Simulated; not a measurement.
# AuC (doublet): from Hartree-Fock to the top rungs at distance Au1–C2 = 1.866 Å, def2-SVP, part 2 of 2

Gaussian basis; def2-SVP, core rule «outside noble gas», up to 5 orbitals frozen. Earlier steps stand in the parts before.

### Step 7. CCSDT(Q) on UHF

Input file in.yaml:

```yaml
crystal:
  periodic: [false, false, false]
  atoms:
    - {symbol: Au, position_ang: [0.000000, 0.000000, 0.000000]}
    - {symbol: C, position_ang: [0.000000, 0.000000, 1.865600]}
basis:
  gaussian: {orbitals: def2-SVP}
magnetization: {spin_polarized: true, initial_magnetization: 1}
correlation: {method: ccsdt_q, electrons: outside_noble_gas}
```

Launch:

```console
dft run in.yaml --threads 1 --pin off --events-out ev --progress --plain --max-ram 2393MiB
```

Output:

```text
Functional definition: HF
  name "HF"
  cite "Fock, Z. Phys. 61, 126 (1930) doi:10.1007/BF01340294"
  parent pbe
  exchange = exact_x
  correlation = 0
838 factors; integrals over basis functions are off by at most 1.7e-7 eV
mean field evaluation 1: about -4690.5116 eV, gradient 1.4e1 eV
mean field evaluation 2: about -4690.6246 eV, gradient 1.4e1 eV
mean field evaluation 4: about -4691.9625 eV, gradient 2.3e0 eV
mean field evaluation 8: about -4692.0907 eV, gradient 2.9e-1 eV
mean field evaluation 16: about -4692.1118 eV, gradient 9.8e-2 eV
mean field evaluation 32: about -4692.1145 eV, gradient 1.9e-5 eV
mean field evaluation 64: about -4631.0924 eV, gradient 1.6e2 eV
mean field evaluation 96: about -4691.7074 eV, gradient 2.7e0 eV
mean field evaluation 128: about -4689.9302 eV, gradient 5.2e-2 eV
mean field evaluation 160: about -4692.1142 eV, gradient 1.1e-1 eV
mean field evaluation 192: about -4689.9304 eV, gradient 1.5e-5 eV
mean field evaluation 224: about -4692.0993 eV, gradient 1.7e-1 eV
mean field evaluation 256: about -4691.9966 eV, gradient 2.6e0 eV
mean field evaluation 288: about -4691.5097 eV, gradient 3.0e-1 eV
mean field evaluation 320: about -4691.9539 eV, gradient 1.9e0 eV
mean field evaluation 352: about -4692.0201 eV, gradient 1.9e0 eV
mean field evaluation 384: about -4691.3304 eV, gradient 5.2e-5 eV
mean field evaluation 416: about -4691.5149 eV, gradient 7.1e-3 eV
mean field evaluation 448: about -4683.8083 eV, gradient 1.5e1 eV
mean field evaluation 480: about -4692.1145 eV, gradient 2.5e-3 eV
mean field evaluation 512: about -4690.7004 eV, gradient 1.7e0 eV
mean field evaluation 544: about -4692.1145 eV, gradient 5.9e-3 eV
mean field evaluation 576: about -4692.2533 eV, gradient 2.1e-3 eV
mean field evaluation 608: about -4691.3304 eV, gradient 3.1e-3 eV
mean field evaluation 640: about -4689.0883 eV, gradient 3.8e0 eV
mean field evaluation 672: about -4688.9023 eV, gradient 2.3e-1 eV
mean field evaluation 704: about -4688.8677 eV, gradient 3.3e-1 eV
mean field evaluation 736: about -4687.3893 eV, gradient 1.1e1 eV
mean field evaluation 768: about -4692.2533 eV, gradient 8.2e-3 eV
mean field evaluation 800: about -4689.9564 eV, gradient 2.0e-2 eV
mean field evaluation 832: about -4689.8897 eV, gradient 9.5e-1 eV
mean field evaluation 864: about -4692.1145 eV, gradient 3.9e-2 eV
mean field evaluation 896: about -4691.3303 eV, gradient 4.8e-2 eV
mean field evaluation 928: about -4689.9554 eV, gradient 1.1e-1 eV
mean field evaluation 960: about -4690.3824 eV, gradient 7.6e0 eV
mean field evaluation 992: about -4689.8937 eV, gradient 1.1e-3 eV
mean field evaluation 1024: about -4688.8937 eV, gradient 2.2e-1 eV
mean field evaluation 1056: about -4688.9107 eV, gradient 2.9e-1 eV
mean field evaluation 1088: about -4688.8262 eV, gradient 8.7e-1 eV
mean field evaluation 1120: about -4688.8890 eV, gradient 1.8e-1 eV
mean field evaluation 1152: about -4688.7685 eV, gradient 1.4e0 eV
mean field evaluation 1184: about -4688.9225 eV, gradient 5.3e-1 eV
mean field evaluation 1216: about -4685.5476 eV, gradient 1.5e1 eV
mean field evaluation 1248: about -4688.8200 eV, gradient 2.9e0 eV
mean field evaluation 1280: about -4689.3043 eV, gradient 1.8e-2 eV
mean field evaluation 1312: about -4691.3207 eV, gradient 4.4e-1 eV
mean field evaluation 1344: about -4691.5149 eV, gradient 6.1e-4 eV
mean field evaluation 1376: about -4689.9564 eV, gradient 9.9e-3 eV
mean field evaluation 1408: about -4687.0820 eV, gradient 1.1e1 eV
mean field evaluation 1440: about -4687.5933 eV, gradient 4.0e-3 eV
mean field evaluation 1472: about -4686.6965 eV, gradient 2.1e1 eV
mean field evaluation 1504: about -4691.5149 eV, gradient 8.1e-4 eV
mean field evaluation 1536: about -4682.1542 eV, gradient 1.8e1 eV
mean field evaluation 1568: about -4685.1253 eV, gradient 1.8e1 eV
mean field evaluation 1600: about -4683.2007 eV, gradient 2.4e1 eV
mean field -4692.25333751 eV, -172.4371296298 hartree, gradient 2.3e-6 eV, S^2 1.292961; 28 other end points of the search recorded, 0 dependent functions left out
determinant -4692.25333751 eV, -172.4371296298 hartree, with singles and doubles -4702.38765313 eV, -172.8095588596 hartree
determinant -4691.51488493 eV, -172.4099919980 hartree, with singles and doubles -4700.98386163 eV, -172.7579704737 hartree
determinant -4691.33042849 eV, -172.4032133489 hartree, with singles and doubles -4700.88249387 eV, -172.7542452772 hartree
determinant -4689.95641317 eV, -172.3527192172 hartree, with singles and doubles -4699.84798988 eV, -172.7162279569 hartree
determinant -4689.93037328 eV, -172.3517622689 hartree, with singles and doubles -4700.30540543 eV, -172.7330376682 hartree
determinant -4689.89372718 eV, -172.3504155497 hartree, with singles and doubles -4699.24990968 eV, -172.6942489147 hartree
determinant -4689.30430558 eV, -172.3287547054 hartree, with singles and doubles -4698.35598280 eV, -172.6613977078 hartree
determinant -4688.84557877 eV, -172.3118968060 hartree, with singles and doubles -4698.75695210 eV, -172.6761330579 hartree
determinant -4692.11448006 eV, -172.4320267128 hartree, with singles and doubles -4702.50253171 eV, -172.8137805697 hartree
5 core orbitals not correlated: weight in the atoms' cores, before any rotation towards them, 1.000 or more for the frozen orbitals, at most 0.000 for the correlated occupied ones
reference -4692.25333751 eV, -172.4371296298 hartree; 8, 7 occupied and 33, 34 virtual orbitals, 838 factors
second order -9.95023925 eV of doubles, -0.00000000 eV of singles
cycle   1  -9.36698967 eV  change    5.8e-1 eV  update   1.6e-1
cycle   2  -9.95707902 eV  change   -5.9e-1 eV  update   8.5e-2
cycle   3  -10.39830244 eV  change   -4.4e-1 eV  update   6.2e-2
cycle   4  -10.51752514 eV  change   -1.2e-1 eV  update   4.0e-2
cycle   5  -10.50764251 eV  change    9.9e-3 eV  update   2.8e-2
cycle   6  -10.57606728 eV  change   -6.8e-2 eV  update   1.9e-2
cycle   7  -10.62721518 eV  change   -5.1e-2 eV  update   1.4e-2
cycle   8  -10.64737226 eV  change   -2.0e-2 eV  update   1.1e-2
cycle   9  -10.65697553 eV  change   -9.6e-3 eV  update   8.5e-3
cycle  10  -10.67297606 eV  change   -1.6e-2 eV  update   6.5e-3
cycle  11  -10.66712257 eV  change    5.9e-3 eV  update   5.4e-3
cycle  12  -10.67626825 eV  change   -9.1e-3 eV  update   4.3e-3
cycle  13  -10.67588476 eV  change    3.8e-4 eV  update   3.3e-3
cycle  14  -10.67613085 eV  change   -2.5e-4 eV  update   2.4e-3
cycle  15  -10.67920878 eV  change   -3.1e-3 eV  update   1.6e-3
cycle  16  -10.68042660 eV  change   -1.2e-3 eV  update   1.1e-3
cycle  17  -10.68178548 eV  change   -1.4e-3 eV  update   6.9e-4
cycle  18  -10.68261900 eV  change   -8.3e-4 eV  update   4.2e-4
cycle  19  -10.68301641 eV  change   -4.0e-4 eV  update   2.8e-4
cycle  20  -10.68310393 eV  change   -8.8e-5 eV  update   2.1e-4
cycle  21  -10.68335929 eV  change   -2.6e-4 eV  update   1.5e-4
cycle  22  -10.68345392 eV  change   -9.5e-5 eV  update   1.1e-4
cycle  23  -10.68353927 eV  change   -8.5e-5 eV  update   8.2e-5
cycle  24  -10.68364193 eV  change   -1.0e-4 eV  update   6.6e-5
cycle  25  -10.68368967 eV  change   -4.8e-5 eV  update   5.0e-5
cycle  26  -10.68374342 eV  change   -5.4e-5 eV  update   4.1e-5
cycle  27  -10.68378156 eV  change   -3.8e-5 eV  update   3.2e-5
cycle  28  -10.68380973 eV  change   -2.8e-5 eV  update   2.5e-5
cycle  29  -10.68383267 eV  change   -2.3e-5 eV  update   2.0e-5
cycle  30  -10.68385394 eV  change   -2.1e-5 eV  update   1.6e-5
cycle  31  -10.68387570 eV  change   -2.2e-5 eV  update   1.1e-5
cycle  32  -10.68388117 eV  change   -5.5e-6 eV  update   8.0e-6
cycle  33  -10.68388471 eV  change   -3.5e-6 eV  update   5.3e-6
cycle  34  -10.68388431 eV  change    4.0e-7 eV  update   3.8e-6
cycle  35  -10.68388349 eV  change    8.1e-7 eV  update   2.8e-6
cycle  36  -10.68388461 eV  change   -1.1e-6 eV  update   1.9e-6
cycle  37  -10.68388704 eV  change   -2.4e-6 eV  update   1.3e-6
cycle  38  -10.68388778 eV  change   -7.4e-7 eV  update   8.1e-7
cycle  39  -10.68388906 eV  change   -1.3e-6 eV  update   5.1e-7
cycle  40  -10.68388942 eV  change   -3.6e-7 eV  update   3.6e-7
perturbative correction -0.04602030 eV, -0.0016912147 hartree
Total energy: -4702.98324723 eV, -172.8314465390 hartree
```

Wall time 2.4 min (1 thread of Intel Xeon Platinum 8259CL at 2.50GHz, shared host); peak memory 0.7 GiB.

From the report: ⟨S²⟩ of the determinant 1.293 (pure doublet: 0.75); correlation -10.7299 eV; T1 0.103; largest double amplitude 0.08. The determinant is far from a pure spin state, so its energy mixes those of several spin states (harmless only where they are near-degenerate, as at dissociation).

### Step 8. CASSCF and MRCISD+Q, 3 electrons in 3 orbitals

Input file in.yaml:

```yaml
crystal:
  periodic: [false, false, false]
  atoms:
    - {symbol: Au, position_ang: [0.000000, 0.000000, 0.000000]}
    - {symbol: C, position_ang: [0.000000, 0.000000, 1.865600]}
basis:
  gaussian: {orbitals: def2-SVP}
magnetization: {spin_polarized: false, initial_magnetization: 1}
correlation: {method: fic_mrcisd_q, electrons: outside_noble_gas, active_space: {window: {electrons: 3, orbitals: 3}}}
```

Launched as before.

Output:

```text
Functional definition: HF
  name "HF"
  cite "Fock, Z. Phys. 61, 126 (1930) doi:10.1007/BF01340294"
  parent pbe
  exchange = exact_x
  correlation = 0
472 factors; integrals over basis functions are off by at most 1.1e-3 eV
mean field evaluation 1: about -4690.5121 eV, gradient 1.8e1 eV
mean field evaluation 2: about -4690.5203 eV, gradient 1.8e1 eV
mean field evaluation 4: about -4691.8770 eV, gradient 2.7e0 eV
mean field evaluation 8: about -4691.9785 eV, gradient 2.9e-1 eV
mean field evaluation 16: about -4688.9673 eV, gradient 6.6e0 eV
mean field evaluation 32: about -4691.9797 eV, gradient 8.0e-5 eV
mean field evaluation 64: about -4691.8441 eV, gradient 2.6e0 eV
mean field -4691.97967047 eV, -172.4270725516 hartree, gradient 8.4e-6 eV, S^2 0.750000; 7 other end points of the search recorded, 0 dependent functions left out
reference -4691.97967047 eV, -172.4270725516 hartree; 13, 12 occupied and 33, 34 virtual orbitals, 472 factors
state -4692.66051657 eV, -172.4520931845 hartree
contracted CI cycle   1: correlation 0.00000000 eV, 0.0000000000 hartree, residual 3.04e1 eV
contracted CI cycle   2: correlation -8.57319242 eV, -0.3150590102 hartree, residual 4.60e0 eV
contracted CI cycle   3: correlation -8.88184334 eV, -0.3264017222 hartree, residual 1.64e0 eV
contracted CI cycle   4: correlation -8.92407180 eV, -0.3279535898 hartree, residual 5.21e-1 eV
contracted CI cycle   5: correlation -8.92919631 eV, -0.3281419119 hartree, residual 2.12e-1 eV
contracted CI cycle   6: correlation -8.92999410 eV, -0.3281712303 hartree, residual 8.03e-2 eV
contracted CI cycle   7: correlation -8.93013571 eV, -0.3281764342 hartree, residual 3.48e-2 eV
contracted CI cycle   8: correlation -8.93015988 eV, -0.3281773223 hartree, residual 1.44e-2 eV
contracted CI cycle   9: correlation -8.93016412 eV, -0.3281774784 hartree, residual 5.71e-3 eV
contracted CI cycle  10: correlation -8.93016476 eV, -0.3281775019 hartree, residual 2.14e-3 eV
contracted CI cycle  11: correlation -8.93016485 eV, -0.3281775051 hartree, residual 7.66e-4 eV
state -4692.66051657 eV, -172.4520931845 hartree; corrected -4702.61621178 eV, -172.8179582352 hartree
Total energy: -4702.61621178 eV, -172.8179582352 hartree
```

Run time: 4.5 s. Hardware: 1 thread of Intel Xeon Platinum 8259CL at 2.50GHz, shared host.

From the report: 5 determinants; active occupations 1.92, 1.00, 0.08.

### Step 9. CASSCF and NEVPT2, 3 electrons in 3 orbitals

Changes to in.yaml since step 8:

```diff
@@ -8,2 +8,2 @@
 magnetization: {spin_polarized: false, initial_magnetization: 1}
-correlation: {method: fic_mrcisd_q, electrons: outside_noble_gas, active_space: {window: {electrons: 3, orbitals: 3}}}
+correlation: {method: sc_nevpt2, electrons: outside_noble_gas, active_space: {window: {electrons: 3, orbitals: 3}}}
```

The command is unchanged.

Output:

```text
Functional definition: HF
  name "HF"
  cite "Fock, Z. Phys. 61, 126 (1930) doi:10.1007/BF01340294"
  parent pbe
  exchange = exact_x
  correlation = 0
472 factors; integrals over basis functions are off by at most 1.1e-3 eV
mean field evaluation 1: about -4690.5121 eV, gradient 1.8e1 eV
mean field evaluation 2: about -4690.5203 eV, gradient 1.8e1 eV
mean field evaluation 4: about -4691.8770 eV, gradient 2.7e0 eV
mean field evaluation 8: about -4691.9785 eV, gradient 2.9e-1 eV
mean field evaluation 16: about -4688.9673 eV, gradient 6.6e0 eV
mean field evaluation 32: about -4691.9797 eV, gradient 8.0e-5 eV
mean field evaluation 64: about -4691.8441 eV, gradient 2.6e0 eV
mean field -4691.97967047 eV, -172.4270725516 hartree, gradient 8.4e-6 eV, S^2 0.750000; 7 other end points of the search recorded, 0 dependent functions left out
reference -4691.97967047 eV, -172.4270725516 hartree; 13, 12 occupied and 33, 34 virtual orbitals, 472 factors
state -4692.66051657 eV, -172.4520931845 hartree
state -4692.66051657 eV, -172.4520931845 hartree; corrected -4702.73525980 eV, -172.8223331691 hartree
Total energy: -4702.73525980 eV, -172.8223331691 hartree
```

It took 3.5 s on 1 thread of Intel Xeon Platinum 8259CL at 2.50GHz, shared host.

From the report: 5 determinants; active occupations 1.92, 1.00, 0.08.

### Step 10. CASSCF and MRCISD+Q, 15 electrons in 10 orbitals

Input file in.yaml:

```yaml
crystal:
  periodic: [false, false, false]
  atoms:
    - {symbol: Au, position_ang: [0.000000, 0.000000, 0.000000]}
    - {symbol: C, position_ang: [0.000000, 0.000000, 1.865600]}
basis:
  gaussian: {orbitals: def2-SVP}
magnetization: {spin_polarized: false, initial_magnetization: 1}
correlation: {method: fic_mrcisd_q, electrons: outside_noble_gas, active_space: {window: {electrons: 15, orbitals: 10}, shells: [{species: Au, l: s, shell: 6}, {species: Au, l: d, shell: 5}, {species: C, l: s, shell: 2}, {species: C, l: p, shell: 2}]}}
```

Same command.

Output:

```text
Functional definition: HF
  name "HF"
  cite "Fock, Z. Phys. 61, 126 (1930) doi:10.1007/BF01340294"
  parent pbe
  exchange = exact_x
  correlation = 0
838 factors; integrals over basis functions are off by at most 1.7e-7 eV
mean field evaluation 1: about -4690.4277 eV, gradient 1.8e1 eV
mean field evaluation 2: about -4690.5422 eV, gradient 1.8e1 eV
mean field evaluation 4: about -4691.8752 eV, gradient 2.7e0 eV
mean field evaluation 8: about -4691.9787 eV, gradient 2.8e-1 eV
mean field evaluation 16: about -4691.9797 eV, gradient 1.8e-6 eV
mean field evaluation 32: about -4689.7031 eV, gradient 2.3e-5 eV
mean field evaluation 64: about -4691.9774 eV, gradient 4.6e-1 eV
mean field evaluation 96: about -4691.9784 eV, gradient 4.3e-1 eV
mean field -4691.97971961 eV, -172.4270743577 hartree, gradient 1.8e-6 eV, S^2 0.750000; 7 other end points of the search recorded, 0 dependent functions left out
reference -4691.97971961 eV, -172.4270743577 hartree; 13, 12 occupied and 33, 34 virtual orbitals, 838 factors
state -4693.76750918 eV, -172.4927744123 hartree
contracted CI cycle   1: correlation 0.00000000 eV, 0.0000000000 hartree, residual 2.96e1 eV
contracted CI cycle   2: correlation -8.03127814 eV, -0.2951440280 hartree, residual 3.99e0 eV
contracted CI cycle   3: correlation -8.24827335 eV, -0.3031184548 hartree, residual 8.98e-1 eV
contracted CI cycle   4: correlation -8.25893559 eV, -0.3035102849 hartree, residual 1.88e-1 eV
contracted CI cycle   5: correlation -8.25944994 eV, -0.3035291867 hartree, residual 5.17e-2 eV
contracted CI cycle   6: correlation -8.25948595 eV, -0.3035305100 hartree, residual 1.16e-2 eV
contracted CI cycle   7: correlation -8.25948785 eV, -0.3035305802 hartree, residual 2.80e-3 eV
contracted CI cycle   8: correlation -8.25948797 eV, -0.3035305843 hartree, residual 6.39e-4 eV
state -4693.76750918 eV, -172.4927744123 hartree; corrected -4702.81544324 eV, -172.8252798561 hartree
Total energy: -4702.81544324 eV, -172.8252798561 hartree
Checks for a lower state left out: starts, orbital_swaps
```

Wall time 14 s (1 thread of Intel Xeon Platinum 8259CL at 2.50GHz, shared host); peak memory 0.57 GiB.

From the report: 1,344 determinants; active occupations 2.00, 2.00, 2.00, 1.99, 1.97, 1.96, 1.91, 1.01, 0.08, 0.07.

### Step 11. CASSCF and NEVPT2, 15 electrons in 10 orbitals

Input file in.yaml:

```yaml
crystal:
  periodic: [false, false, false]
  atoms:
    - {symbol: Au, position_ang: [0.000000, 0.000000, 0.000000]}
    - {symbol: C, position_ang: [0.000000, 0.000000, 1.865600]}
basis:
  gaussian: {orbitals: def2-SVP}
magnetization: {spin_polarized: false, initial_magnetization: 1}
correlation: {method: sc_nevpt2, electrons: outside_noble_gas, active_space: {window: {electrons: 15, orbitals: 10}, shells: [{species: Au, l: s, shell: 6}, {species: Au, l: d, shell: 5}, {species: C, l: s, shell: 2}, {species: C, l: p, shell: 2}]}}
```

Launched as before.

Output:

```text
Functional definition: HF
  name "HF"
  cite "Fock, Z. Phys. 61, 126 (1930) doi:10.1007/BF01340294"
  parent pbe
  exchange = exact_x
  correlation = 0
838 factors; integrals over basis functions are off by at most 1.7e-7 eV
mean field evaluation 1: about -4690.4277 eV, gradient 1.8e1 eV
mean field evaluation 2: about -4690.5422 eV, gradient 1.8e1 eV
mean field evaluation 4: about -4691.8752 eV, gradient 2.7e0 eV
mean field evaluation 8: about -4691.9787 eV, gradient 2.8e-1 eV
mean field evaluation 16: about -4691.9797 eV, gradient 1.8e-6 eV
mean field evaluation 32: about -4689.7031 eV, gradient 2.3e-5 eV
mean field evaluation 64: about -4691.9774 eV, gradient 4.6e-1 eV
mean field evaluation 96: about -4691.9784 eV, gradient 4.3e-1 eV
mean field -4691.97971961 eV, -172.4270743577 hartree, gradient 1.8e-6 eV, S^2 0.750000; 7 other end points of the search recorded, 0 dependent functions left out
reference -4691.97971961 eV, -172.4270743577 hartree; 13, 12 occupied and 33, 34 virtual orbitals, 838 factors
state -4693.76750918 eV, -172.4927744123 hartree
state -4693.76750918 eV, -172.4927744123 hartree; corrected -4702.07484406 eV, -172.7980633383 hartree
Total energy: -4702.07484406 eV, -172.7980633383 hartree
Checks for a lower state left out: starts, orbital_swaps
```

Run time: 7.5 s. Hardware: 1 thread of Intel Xeon Platinum 8259CL at 2.50GHz, shared host.

From the report: 1,344 determinants; active occupations 2.00, 2.00, 2.00, 1.99, 1.97, 1.96, 1.91, 1.01, 0.08, 0.07.

### Step 12. Natural occupations

Natural occupations of the CASSCF valence state about the gap (report; correlated orbitals 4 to 10): 1.989, 1.974, 1.963, 1.913, 1.011, 0.084, 0.070. The count of effectively unpaired electrons, Σ n²(2 − n)², is 1.08; a single determinant of this spin has 1.

### Step 13. All levels against the top one

No level here is safe as a reference; RCCSDT(Q) serves as a yardstick only. Rows without a time come out of other runs: HF, MP2 and CCSD of CCSD(T), CCSDT of CCSDT(Q), CASSCF and MRCISD of the multireference runs.

Differences are taken before rounding.

| method | energy from the lowest RHF (kcal/mol) | from RCCSDT(Q) (kcal/mol) | time |
| --- | --- | --- | --- |
| RHF | 0.00 | +253.19 |  |
| UHF | -6.31 | +246.88 |  |
| RMP2 | -244.59 | +8.60 |  |
| UMP2 | -235.77 | +17.43 |  |
| CISD | -216.08 | +37.12 | 21 s |
| RCCSD | -242.89 | +10.31 |  |
| UCCSD | -242.37 | +10.83 |  |
| RCCSD(T) | -252.34 | +0.85 | 14 s |
| UCCSD(T) | -251.72 | +1.48 | 30 s |
| RCCSDT | -252.73 | +0.46 |  |
| UCCSDT | -252.69 | +0.51 |  |
| RCCSDT(Q) | -253.19 | 0 | 1.9 min |
| UCCSDT(Q) | -253.75 | -0.55 | 2.4 min |
| CASSCF pair | -15.70 | +237.49 |  |
| NEVPT2 pair | -248.03 | +5.16 | 3.5 s |
| MRCISD pair | -221.64 | +31.56 |  |
| MRCISD+Q pair | -245.28 | +7.91 | 4.5 s |
| CASSCF valence | -41.23 | +211.97 |  |
| NEVPT2 valence | -232.80 | +20.39 | 7.5 s |
| MRCISD valence | -231.70 | +21.50 |  |
| MRCISD+Q valence | -249.88 | +3.32 | 14 s |

Among the levels timed on like hardware and quicker than the yardstick, those that no quicker one beats, quickest first: NEVPT2 pair (3.5 s, +5.16 kcal/mol); RCCSD(T) (14 s, +0.85 kcal/mol).

### Step 14. Outcome

What follows sums up all 2 parts.

| quantity | value |
| --- | --- |
| RCCSDT(Q) below the RHF energy | -10.9795 eV |
| RMP2 from RCCSDT(Q) | +8.60 kcal/mol |
| UMP2 from RCCSDT(Q) | +17.43 kcal/mol |
| RCCSD from RCCSDT(Q) | +10.31 kcal/mol |
| RCCSD(T) from RCCSDT(Q) | +0.85 kcal/mol |
| UCCSD(T) from RCCSDT(Q) | +1.48 kcal/mol |
| UCCSDT(Q) from RCCSDT(Q) | -0.55 kcal/mol |
| NEVPT2 pair from RCCSDT(Q) | +5.16 kcal/mol |
| MRCISD+Q pair from RCCSDT(Q) | +7.91 kcal/mol |
| NEVPT2 valence from RCCSDT(Q) | +20.39 kcal/mol |
| T1 diagnostic | 0.045 |
| effectively unpaired electrons | 1.08 |

RCCSD(T) lands +0.85 kcal/mol from the yardstick (0.3 % of the correlation energy). CCSD(T) misses by +0.85 kcal/mol on the restricted determinant and by +1.48 kcal/mol on the unrestricted one; the two need not hold the same state or core. The occupations are near whole numbers, but T1 = 0.045 shows that the orbitals relax strongly. Warnings: spin contamination; large T1 diagnostic.
